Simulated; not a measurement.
# C₂H₉ClGaN: single points with varied inputs

How do the results and run time of C₂H₉ClGaN respond when the settings are drawn wide?

Computed with an electronic-structure code, Gaussian basis. Level: the settings change from run to run.

### 1 The relaxed structure

The geometry comes from an earlier relaxation with PBE0-D4 in a triple-zeta def2 set; it is a stationary point, not always the lowest conformer.

SMILES `[CH3][Ga-]([CH3])([NH3+])[Cl]`, 14 atoms, charge 0, spin multiplicity 1.

Atoms are counted from 1 here; the program's logs count them from 0.

Bond lengths: C1–Ga2 1.972 Å, C1–H6 1.092 Å, C1–H7 1.092 Å, C1–H8 1.093 Å, Ga2–C3 1.972 Å, Ga2–N4 2.145 Å, Ga2–Cl5 2.227 Å, C3–H9 1.092 Å, C3–H10 1.092 Å, C3–H11 1.093 Å, N4–H12 1.014 Å, N4–H13 1.014 Å, N4–H14 1.014 Å. Angles: Ga2–C1–H6 110.1°, Ga2–C1–H7 111.1°, Ga2–C1–H8 111.8°, H6–C1–H7 107.4°, H6–C1–H8 107.5°, H7–C1–H8 108.6°, C1–Ga2–C3 127.0°, C1–Ga2–N4 102.6°, C1–Ga2–Cl5 112.6°, C3–Ga2–N4 102.6°, C3–Ga2–Cl5 112.6°, N4–Ga2–Cl5 91.5°, Ga2–C3–H9 110.1°, Ga2–C3–H10 111.1°, Ga2–C3–H11 111.8°, H9–C3–H10 107.4°, H9–C3–H11 107.5°, H10–C3–H11 108.6° and more.

### 2 B2PLYP/def2-SVP

in.yaml

```yaml
crystal:
  periodic: [false, false, false]
  atoms:
    - {symbol: C, position_ang: [-1.792844, 0.854699, 0.212074]}
    - {symbol: Ga, position_ang: [0.141412, 0.491312, 0.080824]}
    - {symbol: C, position_ang: [1.308124, -0.244371, 1.490874]}
    - {symbol: N, position_ang: [0.232091, -1.020577, -1.438060]}
    - {symbol: Cl, position_ang: [1.198591, 1.950822, -1.227812]}
    - {symbol: H, position_ang: [-1.972565, 1.697080, 0.883954]}
    - {symbol: H, position_ang: [-2.211005, 1.118713, -0.761838]}
    - {symbol: H, position_ang: [-2.342197, -0.004274, 0.607076]}
    - {symbol: H, position_ang: [1.440206, 0.488636, 2.289983]}
    - {symbol: H, position_ang: [2.299330, -0.481548, 1.098050]}
    - {symbol: H, position_ang: [0.884617, -1.147274, 1.939267]}
    - {symbol: H, position_ang: [-0.169006, -1.921462, -1.202757]}
    - {symbol: H, position_ang: [1.208140, -1.151487, -1.681485]}
    - {symbol: H, position_ang: [-0.237797, -0.659472, -2.261351]}
basis:
  gaussian: {orbitals: def2-SVP}
hamiltonian: {xc: {name: B2PLYP}}
output: {forces: true}
```

Launch:

```bash
> dft run in.yaml --threads 4 --pin off --events-out ev --progress --plain --max-ram 11315MiB
```

Output:

```text
Functional definition: B2PLYP
  name "B2PLYP"
  cite "Grimme, J. Chem. Phys. 124, 034108 (2006) doi:10.1063/1.2148954"
  cite "Becke, Phys. Rev. A 38, 3098 (1988) doi:10.1103/PhysRevA.38.3098"
  cite "Lee, Yang & Parr, Phys. Rev. B 37, 785 (1988) doi:10.1103/PhysRevB.37.785"
  parameter a = 0.53
  parameter c = 0.27
  exchange = (1 - a)*b88_x + a*exact_x
  correlation = (1 - c)*lyp_c + c*(mp2_os + mp2_ss)
1383 factors; integrals over basis functions are off by at most 1.2e-3 eV
mean field evaluation 1: about -68567.2735 eV, gradient 5.8e1 eV
mean field evaluation 2: about -68567.6292 eV, gradient 5.8e1 eV
mean field evaluation 4: about -68575.0914 eV, gradient 4.1e0 eV
mean field evaluation 8: about -68575.1304 eV, gradient 2.2e-1 eV
mean field evaluation 16: about -68575.1305 eV, gradient 5.1e-5 eV
mean field -68575.13049421 eV, -2520.0895637692 hartree, gradient 3.1e-6 eV, S^2 0.000000; 0 other end points of the search recorded, 0 dependent functions left out
17 core orbitals not correlated: weight in the atoms' cores, before any rotation towards them, 1.000 or more for the frozen orbitals, at most 0.000 for the correlated occupied ones
reference -68575.13066399 eV, -2520.0895700086 hartree; 21, 21 occupied and 99, 99 virtual orbitals, 1383 factors
second order -27.50328597 eV of doubles, -0.00000000 eV of singles
the calculation of the forces begins
Total energy: -68582.55655120 eV, -2520.3624663303 hartree
Atom 0 at    -1.792844     0.854699     0.212074 Å, force     0.161481    -0.084328    -0.001076 eV/Å
Atom 1 at     0.141412     0.491312     0.080824 Å, force     0.049705     0.141567     0.001150 eV/Å
Atom 2 at     1.308124    -0.244371     1.490874 Å, force    -0.133491     0.020055    -0.123023 eV/Å
Atom 3 at     0.232091    -1.020577    -1.438060 Å, force    -0.041650     0.160364     0.239815 eV/Å
Atom 4 at     1.198591     1.950822    -1.227812 Å, force     0.055990     0.087309    -0.059885 eV/Å
Atom 5 at    -1.972565     1.697080     0.883954 Å, force    -0.043707     0.208016     0.169685 eV/Å
Atom 6 at    -2.211005     1.118713    -0.761838 Å, force    -0.110222     0.061470    -0.241678 eV/Å
Atom 7 at    -2.342197    -0.004274     0.607076 Å, force    -0.158065    -0.203973     0.097136 eV/Å
Atom 8 at     1.440206     0.488636     2.289983 Å, force     0.029874     0.182338     0.199801 eV/Å
Atom 9 at     2.299330    -0.481548     1.098050 Å, force     0.247232    -0.065710    -0.094198 eV/Å
Atom 10 at     0.884617    -1.147274     1.939267 Å, force    -0.087658    -0.228795     0.126578 eV/Å
Atom 11 at    -0.169006    -1.921462    -1.202757 Å, force    -0.105106    -0.274904     0.029101 eV/Å
Atom 12 at     1.208140    -1.151487    -1.681485 Å, force     0.259113    -0.066443    -0.095016 eV/Å
Atom 13 at    -0.237797    -0.659472    -2.261351 Å, force    -0.123497     0.063034    -0.248389 eV/Å
Dipole moment:    -0.243000    -1.092965    -0.350628 e Å
```

It took 7 s on 4 threads of Arm Neoverse V2, shared host.

Largest force 0.296 eV/Å, dipole 5.64 D.

### 3 SPW92/aug-pcseg-2

Options: coordinates scaled by 1.12, finite nuclei.

in.yaml

```yaml
crystal:
  periodic: [false, false, false]
  atoms:
    - {symbol: C, position_ang: [-2.007985, 0.957263, 0.237523]}
    - {symbol: Ga, position_ang: [0.158382, 0.550270, 0.090523]}
    - {symbol: C, position_ang: [1.465099, -0.273695, 1.669779]}
    - {symbol: N, position_ang: [0.259942, -1.143046, -1.610627]}
    - {symbol: Cl, position_ang: [1.342422, 2.184921, -1.375149]}
    - {symbol: H, position_ang: [-2.209273, 1.900730, 0.990028]}
    - {symbol: H, position_ang: [-2.476325, 1.252958, -0.853258]}
    - {symbol: H, position_ang: [-2.623261, -0.004787, 0.679925]}
    - {symbol: H, position_ang: [1.613031, 0.547273, 2.564782]}
    - {symbol: H, position_ang: [2.575249, -0.539334, 1.229816]}
    - {symbol: H, position_ang: [0.990771, -1.284947, 2.171979]}
    - {symbol: H, position_ang: [-0.189287, -2.152038, -1.347087]}
    - {symbol: H, position_ang: [1.353117, -1.289666, -1.883263]}
    - {symbol: H, position_ang: [-0.266332, -0.738608, -2.532713]}
basis:
  gaussian: {orbitals: aug-pcseg-2, nuclear_model: gaussian}
hamiltonian: {xc: {name: SPW92}}
output: {forces: true}
```

Launched as before.

Output:

```text
Functional definition: SPW92
  name "SPW92"
  cite "Dirac, Proc. Camb. Phil. Soc. 26, 376 (1930) doi:10.1017/S0305004100016108"
  cite "Slater, Phys. Rev. 81, 385 (1951) doi:10.1103/PhysRev.81.385"
  cite "Perdew & Wang, Phys. Rev. B 45, 13244 (1992) doi:10.1103/PhysRevB.45.13244"
  exchange = slater_x
  correlation = pw_c
1912 factors; their error is unknown
mean field evaluation 1: about -68431.1590 eV, gradient 1.1e2 eV
mean field evaluation 2: about -68364.0938 eV, gradient 1.8e2 eV
mean field evaluation 4: about -68456.7487 eV, gradient 2.6e1 eV
mean field evaluation 8: about -68458.3278 eV, gradient 2.1e-1 eV
mean field evaluation 16: about -68458.2588 eV, gradient 1.1e-2 eV
mean field -68458.25875947 eV, -2515.7946067359 hartree, gradient 4.2e-5 eV, S^2 0.000000; 0 other end points of the search recorded, 0 dependent functions left out
the calculation of the forces begins
reference -68458.25884658 eV, -2515.7946099375 hartree; 38, 38 occupied and 416, 416 virtual orbitals, 1912 factors
Total energy: -68458.25884658 eV, -2515.7946099375 hartree
Atom 0 at    -2.007985     0.957263     0.237523 Å, force    -0.912986     0.263101     0.020027 eV/Å
Atom 1 at     0.158382     0.550270     0.090523 Å, force     0.003109     0.070300     0.053639 eV/Å
Atom 2 at     1.465099    -0.273695     1.669779 Å, force     0.627364    -0.282423     0.655244 eV/Å
Atom 3 at     0.259942    -1.143046    -1.610627 Å, force     0.262861    -1.091136    -1.578376 eV/Å
Atom 4 at     1.342422     2.184921    -1.375149 Å, force    -0.965324    -1.425928     1.116186 eV/Å
Atom 5 at    -2.209273     1.900730     0.990028 Å, force     0.579383    -2.173022    -1.729701 eV/Å
Atom 6 at    -2.476325     1.252958    -0.853258 Å, force     1.166005    -0.698150     2.493768 eV/Å
Atom 7 at    -2.623261    -0.004787     0.679925 Å, force     1.513344     2.161978    -1.023454 eV/Å
Atom 8 at     1.613031     0.547273     2.564782 Å, force    -0.405794    -1.826812    -2.132423 eV/Å
Atom 9 at     2.575249    -0.539334     1.229816 Å, force    -2.602158     0.641600     0.940227 eV/Å
Atom 10 at     0.990771    -1.284947     2.171979 Å, force     1.013519     2.337346    -1.233285 eV/Å
Atom 11 at    -0.189287    -2.152038    -1.347087 Å, force     1.342765     2.888626    -0.894816 eV/Å
Atom 12 at     1.353117    -1.289666    -1.883263 Å, force    -3.194017     0.379387     0.700415 eV/Å
Atom 13 at    -0.266332    -0.738608    -2.532713 Å, force     1.571930    -1.244866     2.612549 eV/Å
Dipole moment:    -0.358965    -1.191651    -0.154021 e Å
```

It took 6 s on 4 threads of Arm Neoverse V2, shared host; peak memory 1.1 GiB.

Largest force 3.309 eV/Å, dipole 6.02 D.

### 4 revPBE/cc-pVDZ

Options: multiplicity 3, D3(BJ) dispersion, high accuracy.

in.yaml

```yaml
crystal:
  periodic: [false, false, false]
  atoms:
    - {symbol: C, position_ang: [-1.792844, 0.854699, 0.212074]}
    - {symbol: Ga, position_ang: [0.141412, 0.491312, 0.080824]}
    - {symbol: C, position_ang: [1.308124, -0.244371, 1.490874]}
    - {symbol: N, position_ang: [0.232091, -1.020577, -1.438060]}
    - {symbol: Cl, position_ang: [1.198591, 1.950822, -1.227812]}
    - {symbol: H, position_ang: [-1.972565, 1.697080, 0.883954]}
    - {symbol: H, position_ang: [-2.211005, 1.118713, -0.761838]}
    - {symbol: H, position_ang: [-2.342197, -0.004274, 0.607076]}
    - {symbol: H, position_ang: [1.440206, 0.488636, 2.289983]}
    - {symbol: H, position_ang: [2.299330, -0.481548, 1.098050]}
    - {symbol: H, position_ang: [0.884617, -1.147274, 1.939267]}
    - {symbol: H, position_ang: [-0.169006, -1.921462, -1.202757]}
    - {symbol: H, position_ang: [1.208140, -1.151487, -1.681485]}
    - {symbol: H, position_ang: [-0.237797, -0.659472, -2.261351]}
basis:
  gaussian: {orbitals: cc-pVDZ}
magnetization: {spin_polarized: true, initial_magnetization: 2}
hamiltonian: {xc: {name: revPBE}, dispersion: d3bj}
accuracy: high
output: {forces: true}
```

The command is unchanged.

Output:

```text
Functional definition: revPBE
  name "revPBE"
  cite "Zhang & Yang, Phys. Rev. Lett. 80, 890 (1998) doi:10.1103/PhysRevLett.80.890"
  cite "Perdew, Burke & Ernzerhof, Phys. Rev. Lett. 77, 3865 (1996) doi:10.1103/PhysRevLett.77.3865"
  parameter kappa = 1.245
  parameter beta = 0.06672455060314922
  exchange = pbe_x(kappa = kappa, mu = beta*pi^2/3)
  correlation = pbe_c(beta = beta)
3203 factors; integrals over basis functions are off by at most 4.8e-9 eV
mean field evaluation 1: about -68575.8678 eV, gradient 6.8e1 eV
mean field evaluation 2: about -68520.2331 eV, gradient 1.1e2 eV
mean field evaluation 4: about -68595.1891 eV, gradient 2.4e1 eV
mean field evaluation 8: about -68600.1111 eV, gradient 7.2e-1 eV
mean field evaluation 16: about -68600.1061 eV, gradient 1.5e-2 eV
mean field evaluation 32: about -68600.1061 eV, gradient 9.3e-8 eV
mean field evaluation 64: about -68600.0662 eV, gradient 1.9e0 eV
mean field evaluation 96: about -68599.8576 eV, gradient 1.6e0 eV
mean field -68600.10610291 eV, -2521.0074004598 hartree, gradient 9.3e-8 eV, S^2 2.003210; 8 other end points of the search recorded, 0 dependent functions left out
the calculation of the forces begins
reference -68600.10610855 eV, -2521.0074006670 hartree; 39, 37 occupied and 93, 95 virtual orbitals, 3203 factors
Total energy: -68600.81475285 eV, -2521.0334428649 hartree
Atom 0 at    -1.792844     0.854699     0.212074 Å, force    -2.140802     0.455432     0.673979 eV/Å
Atom 1 at     0.141412     0.491312     0.080824 Å, force     0.474800    -0.279654    -1.395501 eV/Å
Atom 2 at     1.308124    -0.244371     1.490874 Å, force     0.985522    -0.651984     1.962468 eV/Å
Atom 3 at     0.232091    -1.020577    -1.438060 Å, force    -0.070619     1.127565     1.151015 eV/Å
Atom 4 at     1.198591     1.950822    -1.227812 Å, force     0.625952     1.035200    -0.628730 eV/Å
Atom 5 at    -1.972565     1.697080     0.883954 Å, force     0.223071     0.616481     0.556542 eV/Å
Atom 6 at    -2.211005     1.118713    -0.761838 Å, force     0.238998     0.030204    -0.915260 eV/Å
Atom 7 at    -2.342197    -0.004274     0.607076 Å, force    -0.036853    -0.876460     0.269839 eV/Å
Atom 8 at     1.440206     0.488636     2.289983 Å, force    -0.137284     0.745478     0.406780 eV/Å
Atom 9 at     2.299330    -0.481548     1.098050 Å, force     0.468625    -0.052501    -0.820189 eV/Å
Atom 10 at     0.884617    -1.147274     1.939267 Å, force    -0.632086    -0.665606     0.025206 eV/Å
Atom 11 at    -0.169006    -1.921462    -1.202757 Å, force    -0.655755    -1.524156     0.341032 eV/Å
Atom 12 at     1.208140    -1.151487    -1.681485 Å, force     1.347440    -0.330015    -0.401797 eV/Å
Atom 13 at    -0.237797    -0.659472    -2.261351 Å, force    -0.691008     0.370015    -1.225383 eV/Å
Dipole moment:    -0.175256    -0.421283     0.064248 e Å
```

It took 23 s on 4 threads of Arm Neoverse V2, shared host.

Largest force 2.291 eV/Å, dipole 2.21 D, ⟨S²⟩ 2.003.

(Continued in part 2 of 2.)
